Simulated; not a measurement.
**Molecular dynamics of KHCO$_{3}$**

input.yaml

```yaml
accuracy: low
crystal:
  lattice:
    - [-1.711403, 3.164662, 5.837988]
    - [3.06533, -2.225929, 5.837988]
    - [3.808469, 5.390591, 0.0]
  atoms:
    - { symbol: K, position: [0.38382088, 0.30417638, 0.43139209] }
    - { symbol: K, position: [0.07308158, 0.20922958, 0.0829704] }
    - { symbol: H, position: [0.4055971, 0.5491312, 0.88792194] }
    - { symbol: H, position: [0.14462541, 0.92449103, 0.5470901] }
    - { symbol: C, position: [0.52209159, 0.24271015, 0.87177891] }
    - { symbol: C, position: [0.97712945, 0.24391667, 0.61637827] }
    - { symbol: O, position: [0.39935928, 0.42833766, 0.80960751] }
    - { symbol: O, position: [0.14352925, 0.05705111, 0.63805119] }
    - { symbol: O, position: [0.6900484, 0.22865503, -0.04269661] }
    - { symbol: O, position: [0.85776901, 0.25196469, 0.49224421] }
    - { symbol: O, position: [0.06738633, 0.56767111, 0.23759787] }
    - { symbol: O, position: [0.47202449, 0.91079236, 0.22212088] }
    - { symbol: K, position: [0.89701186, 0.82316491, 0.95790581] }
    - { symbol: K, position: [0.59902957, 0.72409183, 0.55524886] }
    - { symbol: H, position: [0.82899551, 0.06696459, 0.44023321] }
    - { symbol: H, position: [0.62117924, 0.43862754, 0.09936731] }
    - { symbol: C, position: [0.02901424, 0.73093906, 0.36866341] }
    - { symbol: C, position: [0.45511593, 0.75737137, 0.15919875] }
    - { symbol: O, position: [0.83465059, 0.9193204, 0.37591022] }
    - { symbol: O, position: [0.60020407, 0.56674071, 0.20872419] }
    - { symbol: O, position: [0.16532152, 0.73199067, 0.46789404] }
    - { symbol: O, position: [0.34976389, 0.75879977, 1.01331884] }
    - { symbol: O, position: [0.51396033, 0.07224829, 0.81721663] }
    - { symbol: O, position: [0.96938845, 0.42445544, 0.69022623] }
basis:
  ecutwfc: 420.0
kpoints:
  mp_grid: { grid: [2, 2, 2] }
hamiltonian:
  xc: pbe
  dispersion: d3bj
scf:
  occupations: { method: fermi_dirac, width: 0.05 }
  lower_state_search: "off"
md:
  timestep: 0.5
  n_steps: 110
  ensemble: nvt_langevin
  temperature: 1170.0
  initial_velocities: maxwell_boltzmann
  seed: 785341
  friction: 0.05
```

Run as:

```bash
$ dft run input.yaml --threads 1 --pin off --max-ram 3072MiB --backend cpu --events-out ev --progress --plain --runs-dir out
```

It goes on from the last frame of an earlier run, with new velocities.

Output, in part (step lines):

```
md step     0: t =     0.00 fs  T =  1121.2 K  F+E_penalty+E_count = -14035.08150633 eV  E_kin = 3.478387 eV  (9 SCF iters)
[... lines left out ...]
```

The steps, from the saved trajectory:

```json
{"time (fs)": "0.0", "T (K)": "1121", "potential energy less start (eV)": "0.000"}
{"time (fs)": "1.5", "T (K)": "1149", "potential energy less start (eV)": "-0.034"}
{"time (fs)": "3.0", "T (K)": "994", "potential energy less start (eV)": "0.390"}
{"time (fs)": "4.5", "T (K)": "972", "potential energy less start (eV)": "0.497"}
{"time (fs)": "6.0", "T (K)": "1068", "potential energy less start (eV)": "0.680"}
{"time (fs)": "7.5", "T (K)": "944", "potential energy less start (eV)": "0.933"}
{"time (fs)": "9.0", "T (K)": "984", "potential energy less start (eV)": "0.965"}
{"time (fs)": "10.5", "T (K)": "1064", "potential energy less start (eV)": "0.898"}
{"time (fs)": "12.0", "T (K)": "1267", "potential energy less start (eV)": "0.829"}
{"time (fs)": "13.5", "T (K)": "1231", "potential energy less start (eV)": "0.937"}
{"time (fs)": "15.0", "T (K)": "1133", "potential energy less start (eV)": "1.097"}
{"time (fs)": "16.5", "T (K)": "1176", "potential energy less start (eV)": "1.053"}
{"time (fs)": "18.0", "T (K)": "1103", "potential energy less start (eV)": "1.028"}
{"time (fs)": "19.5", "T (K)": "1114", "potential energy less start (eV)": "1.069"}
{"time (fs)": "21.0", "T (K)": "1061", "potential energy less start (eV)": "1.198"}
{"time (fs)": "22.5", "T (K)": "934", "potential energy less start (eV)": "1.373"}
{"time (fs)": "24.0", "T (K)": "907", "potential energy less start (eV)": "1.474"}
{"time (fs)": "25.5", "T (K)": "969", "potential energy less start (eV)": "1.498"}
{"time (fs)": "27.0", "T (K)": "1199", "potential energy less start (eV)": "1.356"}
{"time (fs)": "28.5", "T (K)": "1186", "potential energy less start (eV)": "1.133"}
{"time (fs)": "30.0", "T (K)": "1088", "potential energy less start (eV)": "1.041"}
{"time (fs)": "31.5", "T (K)": "956", "potential energy less start (eV)": "1.063"}
{"time (fs)": "33.0", "T (K)": "1106", "potential energy less start (eV)": "1.152"}
{"time (fs)": "34.5", "T (K)": "1119", "potential energy less start (eV)": "1.167"}
{"time (fs)": "36.0", "T (K)": "1146", "potential energy less start (eV)": "1.112"}
{"time (fs)": "37.5", "T (K)": "1073", "potential energy less start (eV)": "0.974"}
{"time (fs)": "39.0", "T (K)": "1066", "potential energy less start (eV)": "0.790"}
{"time (fs)": "40.5", "T (K)": "1129", "potential energy less start (eV)": "0.735"}
{"time (fs)": "42.0", "T (K)": "1205", "potential energy less start (eV)": "0.880"}
{"time (fs)": "43.5", "T (K)": "1186", "potential energy less start (eV)": "0.955"}
{"time (fs)": "45.0", "T (K)": "1155", "potential energy less start (eV)": "1.038"}
{"time (fs)": "46.5", "T (K)": "1224", "potential energy less start (eV)": "1.356"}
{"time (fs)": "48.0", "T (K)": "1201", "potential energy less start (eV)": "1.629"}
{"time (fs)": "49.5", "T (K)": "1005", "potential energy less start (eV)": "1.691"}
{"time (fs)": "51.0", "T (K)": "974", "potential energy less start (eV)": "1.670"}
{"time (fs)": "52.5", "T (K)": "1039", "potential energy less start (eV)": "1.458"}
{"time (fs)": "54.0", "T (K)": "1091", "potential energy less start (eV)": "1.284"}
```

The run went to its last step. A run of 0.055 ps of so small a system gives no equilibrium averages. Limits of this set-up: coarse k mesh, low accuracy level.

Mean squared displacements from the first frame to the last, about the centre of mass: K 0.10 Å², H 0.12 Å², C 0.04 Å², O 0.08 Å².

Last frame:

```xyz
24
Lattice="-1.7114 3.1647 5.8380 3.0653 -2.2259 5.8380 3.8085 5.3906 0.0000" Properties=species:S:1:pos:R:3
K 1.570 3.025 3.886
K 1.004 0.221 1.533
H 4.677 4.900 5.560
H 4.740 1.729 5.859
C 3.142 5.639 4.510
C 1.511 5.748 7.021
O 3.874 4.560 4.852
O 2.549 3.693 0.991
O -0.378 1.368 5.144
O 1.224 4.630 6.361
O 2.664 0.472 3.863
O 3.059 0.752 7.957
K 4.359 6.102 9.779
K 3.512 3.371 7.830
H 0.797 5.108 5.240
H 0.600 1.643 5.940
C 3.735 0.698 4.437
C 2.115 0.800 7.038
O 2.913 2.955 10.405
O 1.283 1.875 6.791
O 3.862 1.841 5.107
O 5.587 5.072 6.597
O 2.559 5.674 3.413
O 2.274 5.782 7.979
```

Run time: 15 min on 1 thread of Arm Neoverse V1, with other jobs on the host, peak memory 0.64 GiB.
